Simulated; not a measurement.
# C5H4F6: one molecule under many settings, part 2 of 2

Gaussian basis; the settings change from run to run. The steps go on from the part before.

## Step 7: HSE06/6-31G

This run has charge -1, multiplicity 2.

in.yaml reads:

```yaml
crystal:
  periodic: [false, false, false]
  atoms:
    - {symbol: F, position_ang: [-1.973655, -0.695261, -0.505271]}
    - {symbol: C, position_ang: [-0.626154, -0.939436, -0.655515]}
    - {symbol: C, position_ang: [0.061357, 0.267458, -1.270217]}
    - {symbol: C, position_ang: [0.439754, 1.184622, -0.103491]}
    - {symbol: F, position_ang: [1.756397, 1.474604, -0.119627]}
    - {symbol: F, position_ang: [-0.222604, 2.365784, -0.159295]}
    - {symbol: C, position_ang: [0.074484, 0.427442, 1.188611]}
    - {symbol: F, position_ang: [0.954337, 0.628818, 2.196998]}
    - {symbol: C, position_ang: [-0.002095, -1.026262, 0.737340]}
    - {symbol: F, position_ang: [1.242894, -1.543383, 0.611319]}
    - {symbol: F, position_ang: [-0.690438, -1.806352, 1.582178]}
    - {symbol: H, position_ang: [-0.498703, -1.868477, -1.213297]}
    - {symbol: H, position_ang: [-0.588930, 0.773063, -1.982715]}
    - {symbol: H, position_ang: [0.977383, -0.035367, -1.777886]}
    - {symbol: H, position_ang: [-0.926028, 0.741946, 1.500167]}
basis:
  gaussian: {orbitals: 6-31G}
total_charge: -1
magnetization: {spin_polarized: true, initial_magnetization: 1}
hamiltonian: {xc: {name: HSE06}}
output: {forces: true}
```

Started as:

```bash
$ dft run in.yaml --threads 4 --pin off --events-out ev --progress --plain --max-ram 66560MiB --backend cpu
```

The log of the run:

```text
Functional definition: HSE06
  name "HSE06"
  cite "Heyd, Scuseria & Ernzerhof, J. Chem. Phys. 118, 8207 (2003) doi:10.1063/1.1564060"
  cite "Krukau, Vydrov, Izmaylov & Scuseria, J. Chem. Phys. 125, 224106 (2006) doi:10.1063/1.2404663"
  cite "Heyd & Scuseria, J. Chem. Phys. 120, 7274 (2004) doi:10.1063/1.1668634"
  cite "Ernzerhof & Perdew, J. Chem. Phys. 109, 3313 (1998) doi:10.1063/1.476928"
  cite "Perdew, Burke & Ernzerhof, Phys. Rev. Lett. 77, 3865 (1996) doi:10.1103/PhysRevLett.77.3865"
  parent pbe
  parameter a = 0.25
  parameter omega = 0.11/bohr
  # The whole range is PBE's own exchange, as in plane waves. The composition of these papers is wPBEh.
  exchange = pbe_x - a*pbe_x_sr(omega) + a*exact_x_sr(omega)
  correlation = pbe_c
1213 factors; integrals over basis functions are off by at most 1.5e-4 eV
129 factors; integrals over basis functions are off by at most 1.9e-7 eV
mean field evaluation 1: about -21517.3714 eV, gradient 2.6e1 eV
mean field evaluation 2: about -21515.9921 eV, gradient 3.2e1 eV
mean field evaluation 4: about -21520.4144 eV, gradient 2.0e0 eV
mean field evaluation 8: about -21520.8534 eV, gradient 2.8e-1 eV
mean field evaluation 16: about -21520.8537 eV, gradient 6.6e-4 eV
mean field -21520.85369375 eV, -790.8767858866 hartree, gradient 9.8e-6 eV, S^2 0.751150; 0 other end points of the search recorded, 0 dependent functions left out
the calculation of the forces begins
reference -21520.85371619 eV, -790.8767867115 hartree; 45, 44 occupied and 62, 63 virtual orbitals, 1213 factors
Total energy: -21520.85371619 eV, -790.8767867115 hartree
Atom 0 at    -1.973655    -0.695261    -0.505271 Å, force    -4.172018     0.108343    -0.091521 eV/Å
Atom 1 at    -0.626154    -0.939436    -0.655515 Å, force     4.698252     0.715029     1.405314 eV/Å
Atom 2 at     0.061357     0.267458    -1.270217 Å, force    -0.043492    -0.408908     1.340319 eV/Å
Atom 3 at     0.439754     1.184622    -0.103491 Å, force    -3.447373    -5.472534     0.862383 eV/Å
Atom 4 at     1.756397     1.474604    -0.119627 Å, force     3.887030     1.592623    -0.235678 eV/Å
Atom 5 at    -0.222604     2.365784    -0.159295 Å, force    -1.102876     3.136509    -0.202690 eV/Å
Atom 6 at     0.074484     0.427442     1.188611 Å, force    -3.013229    -1.415148    -4.986716 eV/Å
Atom 7 at     0.954337     0.628818     2.196998 Å, force     3.076530     0.925714     3.832393 eV/Å
Atom 8 at    -0.002095    -1.026262     0.737340 Å, force    -2.614360     5.452439    -2.998753 eV/Å
Atom 9 at     1.242894    -1.543383     0.611319 Å, force     4.154501    -2.671223     0.169673 eV/Å
Atom 10 at    -0.690438    -1.806352     1.582178 Å, force    -1.363799    -2.145619     2.179187 eV/Å
Atom 11 at    -0.498703    -1.868477    -1.213297 Å, force    -0.293123    -0.536039    -0.645180 eV/Å
Atom 12 at    -0.588930     0.773063    -1.982715 Å, force    -0.236374     0.590933    -0.491485 eV/Å
Atom 13 at     0.977383    -0.035367    -1.777886 Å, force     0.702850    -0.352993    -1.114575 eV/Å
Atom 14 at    -0.926028     0.741946     1.500167 Å, force    -0.232520     0.480874     0.977328 eV/Å
Dipole moment:    -0.085426    -0.049900    -0.218303 e Å
```

Wall time 3.8 s (4 threads of AMD EPYC 7R13, shared host); peak memory 0.52 GiB.

Largest force 6.750 eV/Å, ⟨S²⟩ 0.751.

## Step 8: revPBE0/6-31G*

Set apart from the defaults: density fitting with def2-universal-jkfit.

Edit in.yaml of step 7 so:

```diff
@@ -19,6 +19,4 @@
 basis:
-  gaussian: {orbitals: 6-31G}
-total_charge: -1
-magnetization: {spin_polarized: true, initial_magnetization: 1}
-hamiltonian: {xc: {name: HSE06}}
+  gaussian: {orbitals: "6-31G*", fitting: {mean_field: def2-universal-jkfit}}
+hamiltonian: {xc: {name: revPBE0}}
 output: {forces: true}
```

Same command.

The log of the run:

```text
Functional definition: revPBE0
  name "revPBE0"
  cite "Zhang & Yang, Phys. Rev. Lett. 80, 890 (1998) doi:10.1103/PhysRevLett.80.890"
  cite "Adamo & Barone, J. Chem. Phys. 110, 6158 (1999) doi:10.1063/1.478522"
  cite "Perdew, Burke & Ernzerhof, Phys. Rev. Lett. 77, 3865 (1996) doi:10.1103/PhysRevLett.77.3865"
  parameter a = 0.25
  parameter kappa = 1.245
  parameter beta = 0.06672455060314922
  exchange = (1 - a)*pbe_x(kappa = kappa, mu = beta*pi^2/3) + a*exact_x
  correlation = pbe_c(beta = beta)
909 factors; integrals over basis functions are off by at most 4.7e-2 eV
mean field evaluation 1: about -21536.7443 eV, gradient 4.8e1 eV
mean field evaluation 2: about -21536.0050 eV, gradient 5.4e1 eV
mean field evaluation 4: about -21540.4140 eV, gradient 2.4e0 eV
mean field evaluation 8: about -21540.4239 eV, gradient 1.5e-1 eV
mean field -21540.42397645 eV, -791.5959805109 hartree, gradient 7.6e-5 eV, S^2 0.000000; 0 other end points of the search recorded, 0 dependent functions left out
the calculation of the forces begins
reference -21540.42399262 eV, -791.5959811052 hartree; 44, 44 occupied and 129, 129 virtual orbitals, 909 factors
Total energy: -21540.42399262 eV, -791.5959811052 hartree
Atom 0 at    -1.973655    -0.695261    -0.505271 Å, force    -0.258311     0.079873     0.078559 eV/Å
Atom 1 at    -0.626154    -0.939436    -0.655515 Å, force     0.083165    -0.244054    -0.080812 eV/Å
Atom 2 at     0.061357     0.267458    -1.270217 Å, force     0.031711     0.022189    -0.216850 eV/Å
Atom 3 at     0.439754     1.184622    -0.103491 Å, force    -0.072481    -0.034188     0.077385 eV/Å
Atom 4 at     1.756397     1.474604    -0.119627 Å, force     0.404667     0.009514     0.035691 eV/Å
Atom 5 at    -0.222604     2.365784    -0.159295 Å, force    -0.219764     0.282545    -0.015088 eV/Å
Atom 6 at     0.074484     0.427442     1.188611 Å, force    -0.280028     0.026523    -0.080575 eV/Å
Atom 7 at     0.954337     0.628818     2.196998 Å, force     0.320164     0.062082     0.248501 eV/Å
Atom 8 at    -0.002095    -1.026262     0.737340 Å, force    -0.114851     0.156587    -0.042840 eV/Å
Atom 9 at     1.242894    -1.543383     0.611319 Å, force     0.400420    -0.067036    -0.066634 eV/Å
Atom 10 at    -0.690438    -1.806352     1.582178 Å, force    -0.277279    -0.245256     0.253096 eV/Å
Atom 11 at    -0.498703    -1.868477    -1.213297 Å, force     0.017646    -0.074536    -0.060333 eV/Å
Atom 12 at    -0.588930     0.773063    -1.982715 Å, force    -0.058168     0.054329    -0.074655 eV/Å
Atom 13 at     0.977383    -0.035367    -1.777886 Å, force     0.082570    -0.029203    -0.053433 eV/Å
Atom 14 at    -0.926028     0.741946     1.500167 Å, force    -0.059459     0.000630    -0.002014 eV/Å
Dipole moment:    -0.140081    -0.137437    -0.459398 e Å
```

Wall time 2.3 s (4 threads of AMD EPYC 7R13, shared host); peak memory 0.45 GiB.

Largest force 0.448 eV/Å, dipole 2.40 D.

## Step 9: wPBEh/def2-SVP

Edit in.yaml of step 8 so:

```diff
@@ -19,4 +19,4 @@
 basis:
-  gaussian: {orbitals: "6-31G*", fitting: {mean_field: def2-universal-jkfit}}
-hamiltonian: {xc: {name: revPBE0}}
+  gaussian: {orbitals: def2-SVP}
+hamiltonian: {xc: {name: wPBEh}}
 output: {forces: true}
```

The command is unchanged.

The log of the run:

```text
Functional definition: wPBEh
  name "wPBEh"
  cite "Heyd, Scuseria & Ernzerhof, J. Chem. Phys. 118, 8207 (2003) doi:10.1063/1.1564060"
  cite "Krukau, Vydrov, Izmaylov & Scuseria, J. Chem. Phys. 125, 224106 (2006) doi:10.1063/1.2404663"
  cite "Heyd & Scuseria, J. Chem. Phys. 120, 7274 (2004) doi:10.1063/1.1668634"
  cite "Ernzerhof & Perdew, J. Chem. Phys. 109, 3313 (1998) doi:10.1063/1.476928"
  cite "Perdew, Burke & Ernzerhof, Phys. Rev. Lett. 77, 3865 (1996) doi:10.1103/PhysRevLett.77.3865"
  parent pbe
  parameter a = 0.25
  parameter omega = 0.11/bohr
  exchange = wpbe_x - a*pbe_x_sr(omega) + a*exact_x_sr(omega)
  correlation = pbe_c
1705 factors; integrals over basis functions are off by at most 1.2e-3 eV
121 factors; integrals over basis functions are off by at most 2.0e-7 eV
mean field evaluation 1: about -21510.4152 eV, gradient 5.0e1 eV
mean field evaluation 2: about -21509.9207 eV, gradient 5.3e1 eV
mean field evaluation 4: about -21514.7839 eV, gradient 2.8e0 eV
mean field evaluation 8: about -21515.2947 eV, gradient 3.3e-1 eV
mean field evaluation 16: about -21515.2949 eV, gradient 2.4e-4 eV
mean field -21515.29494459 eV, -790.6725056231 hartree, gradient 1.9e-5 eV, S^2 0.000000; 0 other end points of the search recorded, 0 dependent functions left out
the calculation of the forces begins
reference -21515.29497029 eV, -790.6725065676 hartree; 44, 44 occupied and 130, 130 virtual orbitals, 1705 factors
Total energy: -21515.29497029 eV, -790.6725065676 hartree
Atom 0 at    -1.973655    -0.695261    -0.505271 Å, force     0.160979     0.008205     0.052919 eV/Å
Atom 1 at    -0.626154    -0.939436    -0.655515 Å, force    -0.234969     0.244075     0.133692 eV/Å
Atom 2 at     0.061357     0.267458    -1.270217 Å, force    -0.039301    -0.089673     0.259871 eV/Å
Atom 3 at     0.439754     1.184622    -0.103491 Å, force     0.046775     0.206329     0.018944 eV/Å
Atom 4 at     1.756397     1.474604    -0.119627 Å, force    -0.078555    -0.081750     0.045320 eV/Å
Atom 5 at    -0.222604     2.365784    -0.159295 Å, force     0.018218    -0.111888    -0.003802 eV/Å
Atom 6 at     0.074484     0.427442     1.188611 Å, force     0.317494    -0.043335     0.042808 eV/Å
Atom 7 at     0.954337     0.628818     2.196998 Å, force    -0.008895    -0.023283    -0.132388 eV/Å
Atom 8 at    -0.002095    -1.026262     0.737340 Å, force    -0.003759    -0.125703     0.091266 eV/Å
Atom 9 at     1.242894    -1.543383     0.611319 Å, force    -0.045879     0.095015    -0.009184 eV/Å
Atom 10 at    -0.690438    -1.806352     1.582178 Å, force     0.006412     0.050474    -0.078827 eV/Å
Atom 11 at    -0.498703    -1.868477    -1.213297 Å, force     0.068079    -0.277099    -0.144415 eV/Å
Atom 12 at    -0.588930     0.773063    -1.982715 Å, force    -0.183916     0.149243    -0.177145 eV/Å
Atom 13 at     0.977383    -0.035367    -1.777886 Å, force     0.250299    -0.059392    -0.113139 eV/Å
Atom 14 at    -0.926028     0.741946     1.500167 Å, force    -0.272982     0.058782     0.014081 eV/Å
Dipole moment:    -0.154299    -0.146885    -0.489644 e Å
```

It took 3.6 s on 4 threads of AMD EPYC 7R13, shared host; peak memory 0.64 GiB.

Largest force 0.364 eV/Å, dipole 2.56 D.

## Step 10: LC-wPBE/def2-mTZVPP

Set apart from the defaults: atoms shaken by 0.08 Å.

in.yaml reads:

```yaml
crystal:
  periodic: [false, false, false]
  atoms:
    - {symbol: F, position_ang: [-1.854456, -0.629807, -0.579768]}
    - {symbol: C, position_ang: [-0.677228, -0.988073, -0.688965]}
    - {symbol: C, position_ang: [0.003652, 0.401110, -1.260823]}
    - {symbol: C, position_ang: [0.453073, 1.039889, -0.184372]}
    - {symbol: F, position_ang: [1.703041, 1.478133, -0.140140]}
    - {symbol: F, position_ang: [-0.245109, 2.264556, -0.179899]}
    - {symbol: C, position_ang: [0.115161, 0.394296, 1.237320]}
    - {symbol: F, position_ang: [1.017212, 0.520097, 2.296864]}
    - {symbol: C, position_ang: [-0.024614, -1.067660, 0.721115]}
    - {symbol: F, position_ang: [1.373003, -1.550980, 0.620839]}
    - {symbol: F, position_ang: [-0.817620, -1.780177, 1.595604]}
    - {symbol: H, position_ang: [-0.484148, -1.888495, -1.093088]}
    - {symbol: H, position_ang: [-0.734386, 0.834584, -1.980382]}
    - {symbol: H, position_ang: [0.872350, -0.090693, -1.709074]}
    - {symbol: H, position_ang: [-0.999241, 0.814972, 1.455507]}
basis:
  gaussian: {orbitals: def2-mTZVPP}
hamiltonian: {xc: {name: LC-wPBE}}
output: {forces: true}
```

The command is unchanged.

The log of the run:

```text
Functional definition: LC-wPBE
  name "LC-wPBE"
  cite "Vydrov & Scuseria, J. Chem. Phys. 125, 234109 (2006) doi:10.1063/1.2409292"
  cite "Heyd & Scuseria, J. Chem. Phys. 120, 7274 (2004) doi:10.1063/1.1668634"
  cite "Ernzerhof & Perdew, J. Chem. Phys. 109, 3313 (1998) doi:10.1063/1.476928"
  cite "Perdew, Burke & Ernzerhof, Phys. Rev. Lett. 77, 3865 (1996) doi:10.1103/PhysRevLett.77.3865"
  parent pbe
  parameter omega = 0.4/bohr
  exchange = pbe_x_sr(omega) + exact_x_lr(omega)
  correlation = pbe_c
2064 factors; their error is unknown
671 factors; integrals over basis functions are off by at most 1.7e-5 eV
mean field evaluation 1: about -21539.0495 eV, gradient 6.0e1 eV
mean field evaluation 2: about -21539.6392 eV, gradient 6.4e1 eV
mean field evaluation 4: about -21544.6883 eV, gradient 2.7e0 eV
mean field evaluation 8: about -21544.7123 eV, gradient 6.9e-2 eV
mean field evaluation 16: about -21544.6534 eV, gradient 4.1e-4 eV
mean field -21544.65338458 eV, -791.7514083926 hartree, gradient 4.3e-5 eV, S^2 0.000000; 0 other end points of the search recorded, 0 dependent functions left out
the calculation of the forces begins
reference -21544.65338458 eV, -791.7514083928 hartree; 44, 44 occupied and 215, 215 virtual orbitals, 2064 factors
Total energy: -21544.65338458 eV, -791.7514083928 hartree
Atom 0 at    -1.854456    -0.629807    -0.579768 Å, force    -8.207668     0.498356     0.928590 eV/Å
Atom 1 at    -0.677228    -0.988073    -0.688965 Å, force     7.121985     4.229510     2.163306 eV/Å
Atom 2 at     0.003652     0.401110    -1.260823 Å, force    -1.313958    -8.585328    -6.040540 eV/Å
Atom 3 at     0.453073     1.039889    -0.184372 Å, force     0.614818     7.047844     8.038291 eV/Å
Atom 4 at     1.703041     1.478133    -0.140140 Å, force     1.847170    -0.554433    -0.653593 eV/Å
Atom 5 at    -0.245109     2.264556    -0.179899 Å, force    -0.515680     0.366150     0.317995 eV/Å
Atom 6 at     0.115161     0.394296     1.237320 Å, force    -1.988415    -0.726716    -1.198703 eV/Å
Atom 7 at     1.017212     0.520097     2.296864 Å, force    -1.458944     0.181179    -1.912934 eV/Å
Atom 8 at    -0.024614    -1.067660     0.721115 Å, force     1.403103     0.680067     1.861567 eV/Å
Atom 9 at     1.373003    -1.550980     0.620839 Å, force    -3.552710     0.329135     0.114758 eV/Å
Atom 10 at    -0.817620    -1.780177     1.595604 Å, force     1.474638    -0.130403    -1.078041 eV/Å
Atom 11 at    -0.484148    -1.888495    -1.093088 Å, force     0.372280    -3.128984    -2.539169 eV/Å
Atom 12 at    -0.734386     0.834584    -1.980382 Å, force     1.116187    -0.008142     0.826349 eV/Å
Atom 13 at     0.872350    -0.090693    -1.709074 Å, force     0.178280     0.819423    -0.914816 eV/Å
Atom 14 at    -0.999241     0.814972     1.455507 Å, force     2.908913    -1.017656     0.086941 eV/Å
Dipole moment:    -0.382318    -0.289434    -0.611610 e Å
```

It took 4.8 s on 4 threads of AMD EPYC 7R13, shared host; peak memory 0.77 GiB.

Largest force 10.708 eV/Å, dipole 3.73 D.

## Step 11: All runs side by side

| level | charge | multiplicity | geometry | functions | energy (eV) | time |
| --- | --- | --- | --- | --- | --- | --- |
| CAM-B3LYP/ANO-RCC-VTZP | 0 | 1 | relaxed | 386 | -21571.806 | 15 s |
| r2SCANh/6-31G | 0 | 3 | scaled | 107 | -21524.662 | 2 min |
| revPBE/def2-TZVP | -1 | 2 | relaxed, point charge | 365 | -21557.251 | 13 s |
| LC-wPBE/6-31G* | 0 | 1 | relaxed | 173 | -21538.649 | 2.3 s |
| r2SCAN50/pcseg-2 | 0 | 1 | relaxed | 386 | -21545.106 | 17 s |
| HSE06/6-31G | -1 | 2 | relaxed | 107 | -21520.854 | 3.8 s |
| revPBE0/6-31G* | 0 | 1 | relaxed | 173 | -21540.424 | 2.3 s |
| wPBEh/def2-SVP | 0 | 1 | relaxed | 174 | -21515.295 | 3.6 s |
| LC-wPBE/def2-mTZVPP | 0 | 1 | shaken | 259 | -21544.653 | 4.8 s |

## Step 12: What came out

The summary covers parts 1 to 2.

```
                                         quantity                  value
                                             runs                      9
                                         quickest  LC-wPBE/6-31G*, 2.3 s
                                          slowest   r2SCANh/6-31G, 2 min
spread of total energies, same state and geometry                56.5 eV
                  dipole, same state and geometry         2.40 to 2.94 D
```

In words: Run time spans a factor of 52, from LC-wPBE/6-31G* to r2SCANh/6-31G. The jobs differ in tasks and options as well as level. Total energies at one charge and spin differ by 57 eV between levels, so only differences within one level mean anything. At the PBE0-D4/def2-TZVP geometry and in the same state, the sound runs without point charges leave forces up to 0.93 eV/Å (r2SCAN50/pcseg-2), against 10.7 eV/Å where the atoms were moved. At that geometry and state the dipole changes by 22 % between the lowest and highest value.
